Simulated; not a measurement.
**C₄H₅F₃O: trial inputs and their diagnosis**

Aim: try 4 inputs for C₄H₅F₃O as typed, read how each ends, and find what has to change.

Computed with an electronic-structure code, Gaussian basis. Level: the settings change from run to run.

## Step 1: The geometry

The structure was relaxed beforehand with PBE0-D4 in a triple-zeta def2 set.

SMILES `F[C@@H]1C[C@H](F)O[C@H]1F`, 13 atoms, charge 0, spin multiplicity 1.

Atoms are counted from 1 here; the program's logs count them from 0.

Bond lengths: F1–C2 1.370 Å, C2–C3 1.519 Å, C2–O8 1.397 Å, C2–H9 1.092 Å, C3–C4 1.513 Å, C3–H10 1.091 Å, C3–H11 1.088 Å, C4–F5 1.378 Å, C4–C6 1.522 Å, C4–H12 1.090 Å, C6–F7 1.378 Å, C6–O8 1.382 Å, C6–H13 1.091 Å. Angles: F1–C2–C3 110.7°, F1–C2–O8 108.4°, F1–C2–H9 106.7°, C3–C2–O8 106.5°, C3–C2–H9 115.4°, O8–C2–H9 109.0°, C2–C3–C4 102.7°, C2–C3–H10 109.9°, C2–C3–H11 112.2°, C4–C3–H10 109.6°, C4–C3–H11 112.9°, H10–C3–H11 109.4°, C3–C4–F5 110.9°, C3–C4–C6 101.5°, C3–C4–H12 114.8°, F5–C4–C6 108.9°, F5–C4–H12 108.5°, C6–C4–H12 111.9° and more.

## Step 2: Input 1

File in.yaml:

```yaml
crystal:
  periodic: [false, false, false]
  atoms:
    - {symbol: F, position_ang: [-1.609973, -1.527929, 0.524355]}
    - {symbol: C, position_ang: [-0.457743, -0.884523, 0.893073]}
    - {symbol: C, position_ang: [0.548906, -0.892065, -0.243821]}
    - {symbol: C, position_ang: [0.261862, 0.414237, -0.951724]}
    - {symbol: F, position_ang: [-0.780599, 0.272873, -1.841502]}
    - {symbol: C, position_ang: [-0.191556, 1.294075, 0.204516]}
    - {symbol: F, position_ang: [0.920628, 1.895233, 0.751878]}
    - {symbol: O, position_ang: [-0.762153, 0.456082, 1.143873]}
    - {symbol: H, position_ang: [-0.119837, -1.352258, 1.819799]}
    - {symbol: H, position_ang: [1.563433, -0.875636, 0.158349]}
    - {symbol: H, position_ang: [0.431305, -1.759255, -0.890904]}
    - {symbol: H, position_ang: [1.112510, 0.844835, -1.480957]}
    - {symbol: H, position_ang: [-0.896383, 2.079432, -0.071934]}
basis:
  gaussian: {orbitals: aug-pcseg-2}
total_charge: -1
magnetization: {spin_polarized: false, initial_magnetization: 1}
hamiltonian: {xc: {name: wB97X}}
accuracy: high
```

Run with:

```
dft run in.yaml --threads 4 --pin off --events-out ev --progress --plain --max-ram 11315MiB
```

Output:

```text
Functional definition: wB97X
  name "wB97X"
  cite "Chai & Head-Gordon, J. Chem. Phys. 128, 084106 (2008) doi:10.1063/1.2834918"
  cite "Becke, J. Chem. Phys. 107, 8554 (1997) doi:10.1063/1.475007"
  parameter omega = 0.3/bohr
  parameter cx = 0.157706
  parameter cx1 = 0.726479
  parameter cx2 = 1.04760
  parameter cx3 = -5.70635
  parameter cx4 = 13.2794
  parameter css1 = -4.33879
  parameter css2 = 18.2308
  parameter css3 = -31.7430
  parameter css4 = 17.2901
  parameter cos1 = 2.37031
  parameter cos2 = -11.3995
  parameter cos3 = 6.58405
  parameter cos4 = -3.78132
  # The coefficients of nought are those of the uniform gas.
  exchange = spin_sum(e_x_unif_sr(omega)*poly(b97_u_x, 1 - cx, cx1, cx2, cx3, cx4)) + cx*exact_x_sr(omega)
      + exact_x_lr(omega)
  correlation = spin_sum(e_c_pw_same_spin*poly(b97_u_same, 1, css1, css2, css3, css4))
      + integral(e_c_pw_opposite_spin*poly(b97_u_opposite, 1, cos1, cos2, cos3, cos4))
Error: with its integrals the run needs 11.13 GiB of memory, and 11.04 GiB are given
refused for memory
```

Run time: 0.25 s. Hardware: 4 threads of Arm Neoverse N1, shared host.

Diagnosis: Nothing was computed: the input was turned down at the start. It says: «with its integrals the run needs 11.13 GiB of memory, and 11.04 GiB are given» The memory limit is under what the program plans for this job. It asks for 11.13 GiB, and 11.04 GiB are there. The input also asks for charge -1 and multiplicity 2, not those of the species named; set them back first.

## Step 3: Input 2

File in.yaml:

```yaml
crystal:
  periodic: [false, false, false]
  atoms:
    - {symbol: F, position_ang: [-2.012467, -1.909911, 0.655444]}
    - {symbol: C, position_ang: [-0.572178, -1.105654, 1.116341]}
    - {symbol: C, position_ang: [0.686133, -1.115082, -0.304777]}
    - {symbol: C, position_ang: [0.327327, 0.517797, -1.189655]}
    - {symbol: F, position_ang: [-0.975748, 0.341091, -2.301878]}
    - {symbol: C, position_ang: [-0.239445, 1.617594, 0.255646]}
    - {symbol: F, position_ang: [1.150784, 2.369042, 0.939848]}
    - {symbol: O, position_ang: [-0.952691, 0.570103, 1.429842]}
    - {symbol: H, position_ang: [-0.149796, -1.690323, 2.274748]}
    - {symbol: H, position_ang: [1.954291, -1.094545, 0.197936]}
    - {symbol: H, position_ang: [0.539132, -2.199069, -1.113631]}
    - {symbol: H, position_ang: [1.390637, 1.056043, -1.851196]}
    - {symbol: H, position_ang: [-1.120479, 2.599290, -0.089918]}
basis:
  gaussian: {orbitals: def2-TZVPPP, final_grid: {core_spheres: 8, valence_spheres: 7, degree: 23}, point_charges: [{charge: 0.50, position_ang: [6.519, -0.229, -0.161]}]}
hamiltonian: {xc: {name: r2SCAN0}}
output: {forces: true}
```

Launched as before.

Output:

```text
Error: <dir> can't be read: No such file or directory (os error 2)
```

It took 0.05 s on 4 threads of Arm Neoverse N1, shared host.

What is wrong: The run ended at the input check. The line that matters: «<dir> can't be read: No such file or directory (os error 2)» No basis of that name is known. The cure: name a listed orbital basis. Its coordinates are also moved off the relaxed structure.

## Step 4: Input 3

File in.yaml:

```yaml
crystal:
  periodic: [false, false, false]
  atoms:
    - {symbol: F, position_ang: [-1.609973, -1.527929, 0.524355]}
    - {symbol: C, position_ang: [-0.457743, -0.884523, 0.893073]}
    - {symbol: C, position_ang: [0.548906, -0.892065, -0.243821]}
    - {symbol: C, position_ang: [0.261862, 0.414237, -0.951724]}
    - {symbol: F, position_ang: [-0.780599, 0.272873, -1.841502]}
    - {symbol: C, position_ang: [-0.191556, 1.294075, 0.204516]}
    - {symbol: F, position_ang: [0.920628, 1.895233, 0.751878]}
    - {symbol: O, position_ang: [-0.762153, 0.456082, 1.143873]}
    - {symbol: H, position_ang: [-0.119837, -1.352258, 1.819799]}
    - {symbol: H, position_ang: [1.563433, -0.875636, 0.158349]}
    - {symbol: H, position_ang: [0.431305, -1.759255, -0.890904]}
    - {symbol: H, position_ang: [1.112510, 0.844835, -1.480957]}
    - {symbol: H, position_ang: [-0.896383, 2.079432, -0.071934]}
basis:
  gaussian: {orbitals: aug-cc-pVTZ, fitting: {mean_field: cc-pVTZ-jkfit}}
hamiltonian: {xc: {name: TPSS}}
```

Launched as before.

Output:

```text
Error: YAML parse error: error: line 19 column 19: hamiltonian.xc: no functional is named "TPSS"; the names, which are not case-sensitive, are SVWN5, SPW92, PBE, PBE0, PBEsol, revPBE, revPBE0, RPBE, rPW86-PBE, HSE06, wPBEh, LC-wPBE, HISS, HF, BLYP, B3LYP, B3LYP5, BHLYP, CAM-B3LYP, r2SCAN, r2SCANh, r2SCAN0, r2SCAN50, B97, wB97, wB97X, wB97X-V, B97M-V, wB97M-V, B2PLYP, B2GP-PLYP, PBE0-DH, PBE-QIDH
  --> <input>:19:19
   |
17 | basis:
18 |   gaussian: {orbitals: aug-cc-pVTZ, fitting: {mean_field: cc-pVTZ-jkfit}}
19 | hamiltonian: {xc: {name: TPSS}}
   |                   ^ hamiltonian.xc: no functional is named "TPSS"; the names, which are not case-sensitive, are SVWN5, SPW92, PBE, PBE0, PBEsol, revPBE, revPBE0, RPBE, rPW86-PBE, HSE06, wPBEh, LC-wPBE, HISS, HF, BLYP, B3LYP, B3LYP5, BHLYP, CAM-B3LYP, r2SCAN, r2SCANh, r2SCAN0, r2SCAN50, B97, wB97, wB97X, wB97X-V, B97M-V, wB97M-V, B2PLYP, B2GP-PLYP, PBE0-DH, PBE-QIDH
```

Run time: 0.05 s. Hardware: 4 threads of Arm Neoverse N1, shared host.

**Diagnosis.** Refused before any calculation. The method's name isn't one that the program takes here. Cure: name a functional that the program knows.

## Step 5: Input 4

File in.yaml:

```yaml
crystal:
  periodic: [false, false, false]
  atoms:
    - {symbol: F, position_ang: [-3.042410, -2.887369, 0.990888]}
    - {symbol: C, position_ang: [-0.865009, -1.671507, 1.687663]}
    - {symbol: C, position_ang: [1.037283, -1.685760, -0.460756]}
    - {symbol: C, position_ang: [0.494847, 0.782795, -1.798499]}
    - {symbol: F, position_ang: [-1.475118, 0.515656, -3.479936]}
    - {symbol: C, position_ang: [-0.361988, 2.445449, 0.386480]}
    - {symbol: F, position_ang: [1.739735, 3.581473, 1.420844]}
    - {symbol: O, position_ang: [-1.440260, 0.861871, 2.161608]}
    - {symbol: H, position_ang: [-0.226459, -2.555399, 3.438922]}
    - {symbol: H, position_ang: [2.954461, -1.654713, 0.299236]}
    - {symbol: H, position_ang: [0.815050, -3.324511, -1.683566]}
    - {symbol: H, position_ang: [2.102339, 1.596507, -2.798603]}
    - {symbol: H, position_ang: [-1.693919, 3.929559, -0.135936]}
basis:
  gaussian: {orbitals: "6-31G*"}
hamiltonian: {xc: {name: r2SCAN50}, dispersion: d4}
output: {forces: true}
```

The command is unchanged.

Output, shortened:

```text
Functional definition: r2SCAN50
  name "r2SCAN50"
  cite "Bursch, Neugebauer, Ehlert & Grimme, J. Chem. Phys. 156, 134105 (2022) doi:10.1063/5.0086040"
  cite "Furness, Kaplan, Ning, Perdew & Sun, J. Phys. Chem. Lett. 11, 8208 (2020) doi:10.1021/acs.jpclett.0c02405"
  cite "Furness, Kaplan, Ning, Perdew & Sun, J. Phys. Chem. Lett. 11, 9248 (2020) doi:10.1021/acs.jpclett.0c03077"
  parent r2scan
[...]
1240 factors; integrals over basis functions are off by at most 4.2e-4 eV
[...]
mean field -14354.32703584 eV, -527.5117888550 hartree, gradient 3.0e-6 eV, S^2 0.000000; 6 other end points of the search recorded, 0 dependent functions left out
[...]
reference -14354.32704146 eV, -527.5117890612 hartree; 32, 32 occupied and 98, 98 virtual orbitals, 1240 factors
Total energy: -14354.40348702 eV, -527.5145983837 hartree
[...]
Atom 3 at     0.494847     0.782795    -1.798499 Å, force     0.402571     1.004897    -3.221947 eV/Å
Atom 4 at    -1.475118     0.515656    -3.479936 Å, force     2.499253     0.414658     1.928409 eV/Å
Atom 5 at    -0.361988     2.445449     0.386480 Å, force    -0.146035     3.218572     0.487215 eV/Å
Atom 6 at     1.739735     3.581473     1.420844 Å, force    -2.577648    -1.259106    -1.253187 eV/Å
Atom 7 at    -1.440260     0.861871     2.161608 Å, force     0.466113    -0.275395    -0.645992 eV/Å
Atom 8 at    -0.226459    -2.555399     3.438922 Å, force    -1.229153     1.427024    -3.132701 eV/Å
Atom 9 at     2.954461    -1.654713     0.299236 Å, force    -3.344040    -0.291790    -1.475121 eV/Å
Atom 10 at     0.815050    -3.324511    -1.683566 Å, force     0.644587     2.885772     2.256909 eV/Å
Atom 11 at     2.102339     1.596507    -2.798603 Å, force    -2.947359    -1.507250     1.611977 eV/Å
Atom 12 at    -1.693919     3.929559    -0.135936 Å, force     2.439998    -2.541988     1.089724 eV/Å
Dipole moment:     0.963895    -0.087713     0.461968 e Å
```

It took 22 s on 4 threads of Arm Neoverse N1, shared host.

**Diagnosis.** It ended without an error, which proves nothing about the input. The coordinates are in bohr but typed as ångström. The shortest distance is 2.06 Å (C3–H11), against 1.09 Å in the relaxed molecule. Its energy is no property of the relaxed molecule. To mend it, take the coordinates from the file in ångström.

## Step 6: How the tries ended

| input | level | ended | cause | time |
| --- | --- | --- | --- | --- |
| 1 | wB97X/aug-pcseg-2 | refused | the memory limit is under what the program plans for this job | 0.25 s |
| 2 | r2SCAN0/def2-TZVPPP | refused | no basis of that name is known | 0.05 s |
| 3 | TPSS/aug-cc-pVTZ | refused | the method's name isn't one that the program takes here | 0.05 s |
| 4 | r2SCAN50/6-31G* | converged | the coordinates are in bohr but typed as ångström | 22 s |

**Reading.** 3 refused, 1 converged. A refusal costs next to no computing time. The dangerous case is the input that converges on a wrong geometry, charge, spin, basis or grid: often only a look at the input shows it.
